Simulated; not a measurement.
# CdF₂: a line through a two-coordinate scan

One line of a two-coordinate grid on CdF₂ (Fm-3m, No. 225; 3 atoms in the cell): normal strain along z is varied, at engineering shear strain xy = −7.3 %.

Program: an electronic-structure code. Level of theory: DFT PBE, scalar-relativistic, plane waves, PAW. These are calculated values, not measurements.

## 1. The starting structure

The structure is cubic, space group Fm-3m (No. 225). Conventional cell: a = 5.481 Å, b = 5.481 Å, c = 5.481 Å, α = 90.00°, β = 90.00°, γ = 90.00°. Around Cd (site symmetry m-3m) lie 8 F at 2.37 Å. Around F (site symmetry -43m) lie 4 Cd at 2.37 Å.

Coordinates:

```cif
data_structure
_symmetry_space_group_name_H-M 'P 1'
_symmetry_Int_Tables_number 1
_cell_length_a 3.8753
_cell_length_b 3.8753
_cell_length_c 3.8753
_cell_angle_alpha 60.000
_cell_angle_beta 60.000
_cell_angle_gamma 60.000
_cell_volume 41.15
loop_
_atom_site_label
_atom_site_type_symbol
_atom_site_fract_x
_atom_site_fract_y
_atom_site_fract_z
_atom_site_occupancy
Cd1 Cd 0.00000 0.00000 0.00000 1
F1 F 0.25000 0.25000 0.25000 1
F2 F 0.75000 0.75000 0.75000 1
```

It is the result of an earlier relaxation at this level (volume 13.72 Å³/atom; gap on the mesh: 2.92 eV).

## 2. What is varied

The energy is mapped over two homogeneous strains (x along [1 0 0], y along [0 1 0], z along [0 0 1] of the conventional cell).

- engineering shear strain xy: 7 values from −22.0 to 22.0 %
- normal strain along z: 7 values from −4.00 to 4.00 %

Nothing else is relaxed (fractional coordinates fixed). Energies count from the relaxed crystal. Points are written as (first, second).

## 3. Point (−7.3 %, −4.00 %)

Contents of input.yaml:

```yaml
crystal:
  lattice:
    - [-0.1004309148, 2.7402705265, 2.6306597054]
    - [2.7402705265, -0.1004309148, 2.6306597054]
    - [2.6398396117, 2.6398396117, 0.0]
  atoms:
    - { symbol: Cd, position: [0.0, 0.0, 0.0] }
    - { symbol: F, position: [0.25, 0.25, 0.25] }
    - { symbol: F, position: [0.75, 0.75, 0.75] }
basis:
  ecutwfc: 520.0
kpoints:
  mp_grid: { grid: [8, 8, 8] }
hamiltonian:
  xc: pbe
  pseudopotentials: { kind: paw }
scf:
  occupations: { method: gaussian, width: 0.05 }
output:
  forces: true
  stress: true
  eigenvalues: true
```

The run is started by

```
$ dft run input.yaml --threads 1 --pin off --max-ram 2048MiB --backend cpu --events-out ev --progress --plain --runs-dir out
```

Log (excerpt; [...] marks lines left out):

```text
Warning: RAYON_NUM_THREADS=1 ignored (pool sized by the plan → 1); use --threads N
[...]
Pseudopotentials: kind: paw
Pseudopotential: Cd, paw, valence charge 20, recommended cutoff 420 eV (normal), Cd.paw
Pseudopotential: F, paw, valence charge 7, recommended cutoff 420 eV (normal), F.paw
Functional definition: PBE
[...]
Crystal: 3 atoms, lattice volume = 39.455 Å³
Basis set: ecut = 520 eV, 1033 PW (Γ), exchange–correlation on 60×60×60 points (8 copies of the dense FFT grid, shifted against one another)
Bands: 21, of which v1, the nominal top of the filled ones, is band 17 counted from 1 (16 counted from 0)
Symmetry: 8 space group operations
Space group: Immm (ITA 71), of the structure as read, at distance tolerance 3.4e-5 Å
k-points: 95 of 512
[...]
SCF iter   1: F=—  HF=-9872.125238 eV  |F-HF|=—  |Δ(HF+E_count)|=         —  Δρ=1.36e-3  dr2=1.07e-4  ethr=1.77e-3  ⟨swp⟩=5.8  Hψ=8312  notcnv=0
[...]
SCF iter   6: F=-9872.126268 eV  HF=-9872.126268 eV  |F-HF|=6.57e-9  |Δ(HF+E_count)|=   9.73e-8  Δρ=5.68e-6  dr2=8.37e-9  ethr=7.34e-11  ⟨swp⟩=2.0  Hψ=6348  notcnv=0
[...]
SCF converged after 6 iterations
Free energy (F): -9872.126268 eV
[...]
E sigma→0 (E₀):  -9872.126268 eV
Fermi energy:    7.877063 eV
[...]
--- Forces (eV/Å), atoms counted from 1 ---
  atom   1  Cd     0.00000000     0.00000000    -0.00000000
  atom   2  F      0.00000000    -0.00000000     0.17540223
  atom   3  F      0.00000000    -0.00000000    -0.17540223
[...]
--- Stress (GPa, compression-positive) ---
        3.472480       2.026560       0.000000
        2.026560       3.472480       0.000000
        0.000000       0.000000       7.892233
  P = ⅓ Tr σ = 4.9457 GPa (49.457 kbar)
--- Band table (eV; the first three rows and the last of 95) ---
  k-point 0: bands = ["-92.1031", "-53.2198", "-53.2156", "-53.1871", "-14.4491", "-13.3709", "0.6534", "0.7214", "0.7781", "1.8820", "1.8992", "5.1139", "5.3604", "5.5783", "5.6786", "5.6916", "6.0203", "9.3915", "18.3574", "18.9433", "19.7302"]
[...]
```

Run time: 8.3 s. Hardware: 1 thread of Arm Neoverse N1, shared host; peak memory 0.36 GiB.

Energy on the map's scale: 18.4 meV/atom.

## 4. Grid point (−7.3 %, −2.67 %)

input.yaml, as its differences from that of step 3:

```diff
@@ -2,4 +2,4 @@
   lattice:
-    - [-0.1004309148, 2.7402705265, 2.6306597054]
-    - [2.7402705265, -0.1004309148, 2.6306597054]
+    - [-0.1004309148, 2.7402705265, 2.6671053034]
+    - [2.7402705265, -0.1004309148, 2.6671053034]
     - [2.6398396117, 2.6398396117, 0.0]
@@ -22 +22,5 @@
   eigenvalues: true
+  write_density: true
+  write_potential: true
+  elf: true
+  volumetric_format: npy
```

The run is started by

```
$ dft run input.yaml --threads 1 --pin off --max-ram 2048MiB --backend cpu --events-out ev --progress --plain --runs-dir out
```

Log (excerpt; [...] marks lines left out):

```text
[...]
SCF converged after 6 iterations
Free energy (F): -9872.148744 eV
[...]
E sigma→0 (E₀):  -9872.148744 eV
Fermi energy:    7.639871 eV
[...]
--- Forces (eV/Å), atoms counted from 1 ---
  atom   1  Cd     0.00000000     0.00000000     0.00000000
  atom   2  F     -0.00000000    -0.00000000     0.14655198
  atom   3  F      0.00000000     0.00000000    -0.14655198
[...]
--- Stress (GPa, compression-positive) ---
        2.445441       1.797548      -0.000000
        1.797548       2.445441      -0.000000
       -0.000000      -0.000000       5.311913
  P = ⅓ Tr σ = 3.4009 GPa (34.009 kbar)
--- Band table (eV; the first three rows and the last of 95) ---
  k-point 0: bands = ["-92.3351", "-53.4520", "-53.4426", "-53.4198", "-14.5829", "-13.5463", "0.4907", "0.5502", "0.6064", "1.6630", "1.6731", "4.9795", "5.2224", "5.3197", "5.4478", "5.5004", "5.7783", "9.1434", "18.0694", "18.6896", "19.4403"]
[...]
```

Run time: 11 s. Hardware: 1 thread of Arm Neoverse N1, shared host; peak memory 0.36 GiB.

The maps below are laid out on this run's own conventional cell (a, b, c = 3.733, 4.017, 5.334 Å).

Density in a lattice plane of the grid's cell (edges 3.73 and 5.33 Å, at 0.000 of the third edge), which holds Cd and F.

Ten even steps from ' ' (0.01 e/Å³) to '@' (26.59 e/Å³):
```
##++--..                  ..--++
--::..                      ..::
                ..              
            ..::--::..          
            ..--++--..          
            ..::--::..          
                ..              
                                
                                
                                
                                
                                
                ..              
            ..::--::..          
            ..--++--..          
            ..::--::..          
                ..              
--::..                      ..::
##++--..                  ..--++
@@##==..                  ..==##
```
Columns run along the first of these edges and rows up along the second, over one cell in 16 and 20 even steps from the bottom left corner. Atoms in the plane (fractional): Cd at (0.00, 0.00), F at (0.50, 0.25), F at (0.50, 0.75).

ELF in the same plane.

Values, 12 rows by 8 columns:
```
0.64 0.49 0.14 0.27 0.52 0.27 0.14 0.49
0.32 0.20 0.15 0.77 0.77 0.77 0.15 0.20
0.08 0.06 0.48 0.78 0.41 0.78 0.48 0.06
0.02 0.04 0.43 0.78 0.78 0.78 0.43 0.04
0.00 0.02 0.13 0.41 0.54 0.40 0.13 0.02
0.00 0.00 0.02 0.03 0.03 0.03 0.02 0.00
0.00 0.02 0.13 0.40 0.54 0.41 0.13 0.02
0.02 0.04 0.43 0.78 0.78 0.78 0.43 0.04
0.08 0.06 0.48 0.78 0.41 0.78 0.48 0.06
0.32 0.20 0.15 0.77 0.77 0.77 0.15 0.20
0.64 0.49 0.14 0.27 0.52 0.27 0.14 0.49
0.92 0.63 0.25 0.05 0.04 0.05 0.25 0.63
```
Columns run along the first of these edges and rows up along the second, over one cell in 8 and 12 even steps from the bottom left corner. Atoms in the plane (fractional): Cd at (0.00, 0.00), F at (0.50, 0.25), F at (0.50, 0.75).

Both are smooth fields of the valence electrons: close to the nuclei they are not physical.

Maxima of ELF outside the ion cores: 0.82 in the shell around F, 0.6 Å from F.

On the map this point reads 10.9 meV/atom.

## 5. The run at (−7.3 %, −1.33 %)

input.yaml, as its differences from that of step 4:

```diff
@@ -2,4 +2,4 @@
   lattice:
-    - [-0.1004309148, 2.7402705265, 2.6671053034]
-    - [2.7402705265, -0.1004309148, 2.6671053034]
+    - [-0.1004309148, 2.7402705265, 2.7038249285]
+    - [2.7402705265, -0.1004309148, 2.7038249285]
     - [2.6398396117, 2.6398396117, 0.0]
@@ -22,5 +22 @@
   eigenvalues: true
-  write_density: true
-  write_potential: true
-  elf: true
-  volumetric_format: npy
```

The run is started by

```
$ dft run input.yaml --threads 1 --pin off --max-ram 2048MiB --backend cpu --events-out ev --progress --plain --runs-dir out
```

Log (excerpt; [...] marks lines left out):

```text
Warning: RAYON_NUM_THREADS=1 ignored (pool sized by the plan → 1); use --threads N
[...]
[... 4 set-up lines as earlier in the session ...]
[...]
Crystal: 3 atoms, lattice volume = 40.552 Å³
Basis set: ecut = 520 eV, 1079 PW (Γ), exchange–correlation on 60×60×60 points (8 copies of the dense FFT grid, shifted against one another)
Bands: 21, of which v1, the nominal top of the filled ones, is band 17 counted from 1 (16 counted from 0)
[... 2 set-up lines as earlier in the session ...]
k-points: 95 of 512
[...]
SCF iter   1: F=—  HF=-9872.161710 eV  |F-HF|=—  |Δ(HF+E_count)|=         —  Δρ=1.27e-3  dr2=9.42e-5  ethr=1.77e-3  ⟨swp⟩=5.9  Hψ=8338  notcnv=0
[...]
SCF iter   6: F=-9872.162764 eV  HF=-9872.162764 eV  |F-HF|=1.07e-8  |Δ(HF+E_count)|=   1.05e-7  Δρ=6.70e-6  dr2=1.32e-8  ethr=1.18e-10  ⟨swp⟩=2.0  Hψ=7208  notcnv=0
[...]
SCF converged after 6 iterations
Free energy (F): -9872.162764 eV
[...]
E sigma→0 (E₀):  -9872.162764 eV
Fermi energy:    7.410024 eV
[...]
--- Forces (eV/Å), atoms counted from 1 ---
  atom   1  Cd     0.00000000     0.00000000     0.00000000
  atom   2  F     -0.00000000    -0.00000000     0.11835716
  atom   3  F      0.00000000     0.00000000    -0.11835716
[...]
--- Stress (GPa, compression-positive) ---
        1.499101       1.582894      -0.000000
        1.582894       1.499101      -0.000000
       -0.000000      -0.000000       2.870683
  P = ⅓ Tr σ = 1.9563 GPa (19.563 kbar)
--- Band table (eV; the first three rows and the last of 95) ---
  k-point 0: bands = ["-92.5645", "-53.6816", "-53.6670", "-53.6499", "-14.7134", "-13.7149", "0.3306", "0.3801", "0.4375", "1.4458", "1.4498", "4.8492", "5.0708", "5.0884", "5.2230", "5.3126", "5.5427", "8.8975", "17.7874", "18.4439", "19.1562"]
[...]
```

It took 8.3 s on 1 thread of Arm Neoverse N1, shared host; peak memory 0.36 GiB.

On the map this point reads 6.2 meV/atom.

## 6. Point (−7.3 %, 0.00 %)

input.yaml, as its differences from that of step 5:

```diff
@@ -2,4 +2,4 @@
   lattice:
-    - [-0.1004309148, 2.7402705265, 2.7038249285]
-    - [2.7402705265, -0.1004309148, 2.7038249285]
+    - [-0.1004309148, 2.7402705265, 2.7402705265]
+    - [2.7402705265, -0.1004309148, 2.7402705265]
     - [2.6398396117, 2.6398396117, 0.0]
```

The run is started by

```
$ dft run input.yaml --threads 1 --pin off --max-ram 2048MiB --backend cpu --events-out ev --progress --plain --runs-dir out
```

Log (excerpt; [...] marks lines left out):

```text
[...]
SCF converged after 6 iterations
Free energy (F): -9872.168629 eV
[...]
E sigma→0 (E₀):  -9872.168629 eV
Fermi energy:    7.194200 eV
[...]
--- Forces (eV/Å), atoms counted from 1 ---
  atom   1  Cd     0.00000000     0.00000000     0.00000000
  atom   2  F     -0.00000000     0.00000000     0.09123779
  atom   3  F      0.00000000    -0.00000000    -0.09123779
[...]
--- Stress (GPa, compression-positive) ---
        0.643200       1.384924      -0.000000
        1.384924       0.643200      -0.000000
       -0.000000      -0.000000       0.590304
  P = ⅓ Tr σ = 0.6256 GPa (6.256 kbar)
--- Band table (eV; the first three rows and the last of 95) ---
  k-point 0: bands = ["-92.7880", "-53.9054", "-53.8856", "-53.8742", "-14.8386", "-13.8749", "0.1751", "0.2134", "0.2736", "1.2327", "1.2337", "4.7246", "4.8348", "4.9601", "5.0076", "5.1310", "5.3169", "8.6574", "17.5151", "18.2091", "18.8817"]
[...]
```

It took 9.1 s on 1 thread of Arm Neoverse N1, shared host; peak memory 0.36 GiB.

Energy on the map's scale: 4.3 meV/atom.

## 7. Point (−7.3 %, 1.33 %)

input.yaml, as its differences from that of step 6:

```diff
@@ -2,4 +2,4 @@
   lattice:
-    - [-0.1004309148, 2.7402705265, 2.7402705265]
-    - [2.7402705265, -0.1004309148, 2.7402705265]
+    - [-0.1004309148, 2.7402705265, 2.7767161245]
+    - [2.7402705265, -0.1004309148, 2.7767161245]
     - [2.6398396117, 2.6398396117, 0.0]
```

The run is started by

```
$ dft run input.yaml --threads 1 --pin off --max-ram 2048MiB --backend cpu --events-out ev --progress --plain --runs-dir out
```

Log (excerpt; [...] marks lines left out):

```text
[...]
SCF converged after 6 iterations
Free energy (F): -9872.166937 eV
[...]
E sigma→0 (E₀):  -9872.166937 eV
Fermi energy:    6.984370 eV
[...]
--- Forces (eV/Å), atoms counted from 1 ---
  atom   1  Cd     0.00000000     0.00000000     0.00000000
  atom   2  F     -0.00000000    -0.00000000     0.06498736
  atom   3  F      0.00000000     0.00000000    -0.06498736
[...]
--- Stress (GPa, compression-positive) ---
       -0.134307       1.201129      -0.000000
        1.201129      -0.134307      -0.000000
       -0.000000      -0.000000      -1.560513
  P = ⅓ Tr σ = -0.6097 GPa (-6.097 kbar)
--- Band table (eV; the first three rows and the last of 95) ---
  k-point 0: bands = ["-93.0076", "-54.1252", "-54.1004", "-54.0946", "-14.9598", "-14.0278", "0.0228", "0.0488", "0.1130", "1.0197", "1.0247", "4.6046", "4.6092", "4.7995", "4.8365", "4.9541", "5.0988", "8.4213", "17.2501", "17.9829", "18.6145"]
[...]
```

Wall time 9.3 s (1 thread of Arm Neoverse N1, shared host); peak memory 0.36 GiB.

That is 4.8 meV/atom from the zero.

## 8. Grid point (−7.3 %, 2.67 %)

input.yaml, as its differences from that of step 7:

```diff
@@ -2,4 +2,4 @@
   lattice:
-    - [-0.1004309148, 2.7402705265, 2.7767161245]
-    - [2.7402705265, -0.1004309148, 2.7767161245]
+    - [-0.1004309148, 2.7402705265, 2.8134357496]
+    - [2.7402705265, -0.1004309148, 2.8134357496]
     - [2.6398396117, 2.6398396117, 0.0]
```

The run is started by

```
$ dft run input.yaml --threads 1 --pin off --max-ram 2048MiB --backend cpu --events-out ev --progress --plain --runs-dir out
```

Log (excerpt; [...] marks lines left out):

```text
Warning: RAYON_NUM_THREADS=1 ignored (pool sized by the plan → 1); use --threads N
[...]
[... 4 set-up lines as earlier in the session ...]
[...]
Crystal: 3 atoms, lattice volume = 42.196 Å³
Basis set: ecut = 520 eV, 1151 PW (Γ), exchange–correlation on 60×60×60 points (8 copies of the dense FFT grid, shifted against one another)
Bands: 21, of which v1, the nominal top of the filled ones, is band 17 counted from 1 (16 counted from 0)
[... 1 set-up line as earlier in the session ...]
Space group: Immm (ITA 71), of the structure as read, at distance tolerance 3.5e-5 Å
k-points: 95 of 512
[...]
SCF iter   1: F=—  HF=-9872.156927 eV  |F-HF|=—  |Δ(HF+E_count)|=         —  Δρ=1.15e-3  dr2=8.78e-5  ethr=1.77e-3  ⟨swp⟩=5.9  Hψ=8319  notcnv=0
[...]
SCF iter   6: F=-9872.158022 eV  HF=-9872.158022 eV  |F-HF|=1.75e-8  |Δ(HF+E_count)|=   1.14e-7  Δρ=8.13e-6  dr2=2.08e-8  ethr=1.65e-10  ⟨swp⟩=2.0  Hψ=7220  notcnv=0
[...]
SCF converged after 6 iterations
Free energy (F): -9872.158022 eV
[...]
E sigma→0 (E₀):  -9872.158022 eV
Fermi energy:    6.778806 eV
[...]
--- Forces (eV/Å), atoms counted from 1 ---
  atom   1  Cd     0.00000000     0.00000000    -0.00000000
  atom   2  F     -0.00000000    -0.00000000     0.03941359
  atom   3  F      0.00000000     0.00000000    -0.03941359
[...]
--- Stress (GPa, compression-positive) ---
       -0.842943       1.029454      -0.000000
        1.029454      -0.842943      -0.000000
       -0.000000      -0.000000      -3.608137
  P = ⅓ Tr σ = -1.7647 GPa (-17.647 kbar)
--- Band table (eV; the first three rows and the last of 95) ---
  k-point 0: bands = ["-93.2249", "-54.3428", "-54.3129", "-54.3128", "-15.0778", "-14.1752", "-0.1280", "-0.1151", "-0.0457", "0.8092", "0.8174", "4.3918", "4.4881", "4.5973", "4.7165", "4.7809", "4.8868", "8.1872", "16.9903", "17.7631", "18.3523"]
[...]
```

Run time: 8.8 s. Hardware: 1 thread of Arm Neoverse N1, shared host; peak memory 0.36 GiB.

That is 7.8 meV/atom from the zero.

## 9. Point (−7.3 %, 4.00 %)

input.yaml, as its differences from that of step 8:

```diff
@@ -2,4 +2,4 @@
   lattice:
-    - [-0.1004309148, 2.7402705265, 2.8134357496]
-    - [2.7402705265, -0.1004309148, 2.8134357496]
+    - [-0.1004309148, 2.7402705265, 2.8498813476]
+    - [2.7402705265, -0.1004309148, 2.8498813476]
     - [2.6398396117, 2.6398396117, 0.0]
@@ -22 +22,5 @@
   eigenvalues: true
+  write_density: true
+  write_potential: true
+  elf: true
+  volumetric_format: npy
```

The run is started by

```
$ dft run input.yaml --threads 1 --pin off --max-ram 2048MiB --backend cpu --events-out ev --progress --plain --runs-dir out
```

Log (excerpt; [...] marks lines left out):

```text
Warning: RAYON_NUM_THREADS=1 ignored (pool sized by the plan → 1); use --threads N
[...]
[... 4 set-up lines as earlier in the session ...]
[...]
Crystal: 3 atoms, lattice volume = 42.742 Å³
Basis set: ecut = 520 eV, 1151 PW (Γ), exchange–correlation on 60×60×60 points (8 copies of the dense FFT grid, shifted against one another)
Bands: 21, of which v1, the nominal top of the filled ones, is band 17 counted from 1 (16 counted from 0)
[... 2 set-up lines as earlier in the session ...]
k-points: 95 of 512
[...]
SCF iter   1: F=—  HF=-9872.141287 eV  |F-HF|=—  |Δ(HF+E_count)|=         —  Δρ=1.13e-3  dr2=1.01e-4  ethr=1.77e-3  ⟨swp⟩=5.9  Hψ=8359  notcnv=0
[...]
SCF converged after 6 iterations
Free energy (F): -9872.142401 eV
[...]
E sigma→0 (E₀):  -9872.142401 eV
Fermi energy:    6.580409 eV
[...]
--- Forces (eV/Å), atoms counted from 1 ---
  atom   1  Cd     0.00000000     0.00000000     0.00000000
  atom   2  F     -0.00000000    -0.00000000     0.01489955
  atom   3  F     -0.00000000     0.00000000    -0.01489955
[...]
--- Stress (GPa, compression-positive) ---
       -1.476102       0.871712       0.000000
        0.871712      -1.476102      -0.000000
        0.000000      -0.000000      -5.530973
  P = ⅓ Tr σ = -2.8277 GPa (-28.277 kbar)
--- Band table (eV; the first three rows and the last of 95) ---
  k-point 0: bands = ["-93.4369", "-54.5550", "-54.5256", "-54.5202", "-15.1910", "-14.3151", "-0.2761", "-0.2752", "-0.2005", "0.6042", "0.6148", "4.1853", "4.3768", "4.4037", "4.6016", "4.6138", "4.6840", "7.9586", "16.7391", "17.5524", "18.0988"]
[...]
```

It took 13 s on 1 thread of Arm Neoverse N1, shared host; peak memory 0.37 GiB.

The maps below are laid out on this run's own conventional cell (a, b, c = 3.733, 4.017, 5.700 Å).

Density in a lattice plane of the grid's cell (edges 3.73 and 5.70 Å, at 0.000 of the third edge), which holds Cd and F.

Ten even steps from ' ' (0.01 e/Å³) to '@' (26.59 e/Å³):
```
##++::..                  ..::++
::::..                      ..::
                                
            ..::--::..          
            ..--++--..          
            ..::--::..          
                                
                                
                                
                                
                                
                                
                                
            ..::--::..          
            ..--++--..          
            ..::--::..          
                                
::::..                      ..::
##++::..                  ..::++
@@##==..                  ..==##
```
Columns run along the first of these edges and rows up along the second, over one cell in 16 and 20 even steps from the bottom left corner. Atoms in the plane (fractional): Cd at (0.00, 0.00), F at (0.50, 0.25), F at (0.50, 0.75).

ELF in the same plane.

Ten even steps from ' ' (0.00) to '@' (0.92):
```
%%##**==::  ....::....  ::==**##
++++==::....--******--....::==++
----::....==##%%%%%%##==....::--
....  ..--##%%##**##%%##--..  ..
      ..++%%%%**==**%%%%++..    
      ::++##%%######%%##++::    
      ..==**%%%%%%%%%%**==..    
        ..--++******++--..      
            ....::....          
                                
            ....::....          
        ..--++******++--..      
      ..==**%%%%%%%%%%**==..    
      ::++##%%######%%##++::    
      ..++%%%%**==**%%%%++..    
....  ..--##%%##**##%%##--..  ..
----::....==##%%%%%%##==....::--
++++==::....--******--....::==++
%%##**==::  ....::....  ::==**##
@@%%**==::..          ..::==**%%
```
Columns run along the first of these edges and rows up along the second, over one cell in 16 and 20 even steps from the bottom left corner. Atoms in the plane (fractional): Cd at (0.00, 0.00), F at (0.50, 0.25), F at (0.50, 0.75).

Both are smooth fields of the valence electrons: close to the nuclei they are not physical.

Outside the cores ELF peaks at 0.82 in the shell around F, 0.6 Å from F.

That is 13.0 meV/atom from the zero.

## 10. The line in numbers

| normal strain along z (%) | step | energy (meV/atom) | slope (meV/atom per %) | pressure (GPa) | band gap on the k-mesh (eV) | largest force on an atom (eV/Å) |
| --- | --- | --- | --- | --- | --- | --- |
| −4.00 | 3 | 18.4 | −6.7 | 4.9 | 3.03 | 0.175 |
| −2.67 | 4 | 10.9 | −4.5 | 3.4 | 3.01 | 0.147 |
| −1.33 | 5 | 6.2 | −2.5 | 2.0 | 2.98 | 0.118 |
| 0.00 | 6 | 4.3 | −0.5 | 0.6 | 2.93 | 0.091 |
| 1.33 | 7 | 4.8 | 1.3 | −0.6 | 2.87 | 0.065 |
| 2.67 | 8 | 7.8 | 3.1 | −1.8 | 2.82 | 0.039 |
| 4.00 | 9 | 13.0 | 4.7 | −2.8 | 2.76 | 0.015 |

Energies count from the relaxed crystal. Slopes come from the forces (and the stress, where the cell changes), not from differences of energies.

The lowest point of the line is at 0.00 %, 4.3 meV/atom from the zero. A fit to energies and slopes at the lowest point and its two neighbours puts the minimum at 0.359 %, with a curvature of about 1.4 meV/atom per %². Divided by the reference volume, that is a stiffness of about 160 GPa for this pattern of strain, with the ions clamped. The highest point computed, at −4.00 %, lies 14.1 meV/atom above the lowest. This is one cut through a surface in two coordinates; the map's lowest point lies off it. With the other coordinates free, the energies away from the reference would be the same or lower.

The gaps are Kohn-Sham values of a semilocal functional, not quasiparticle or optical gaps. Such gaps usually fall short of the measured ones.
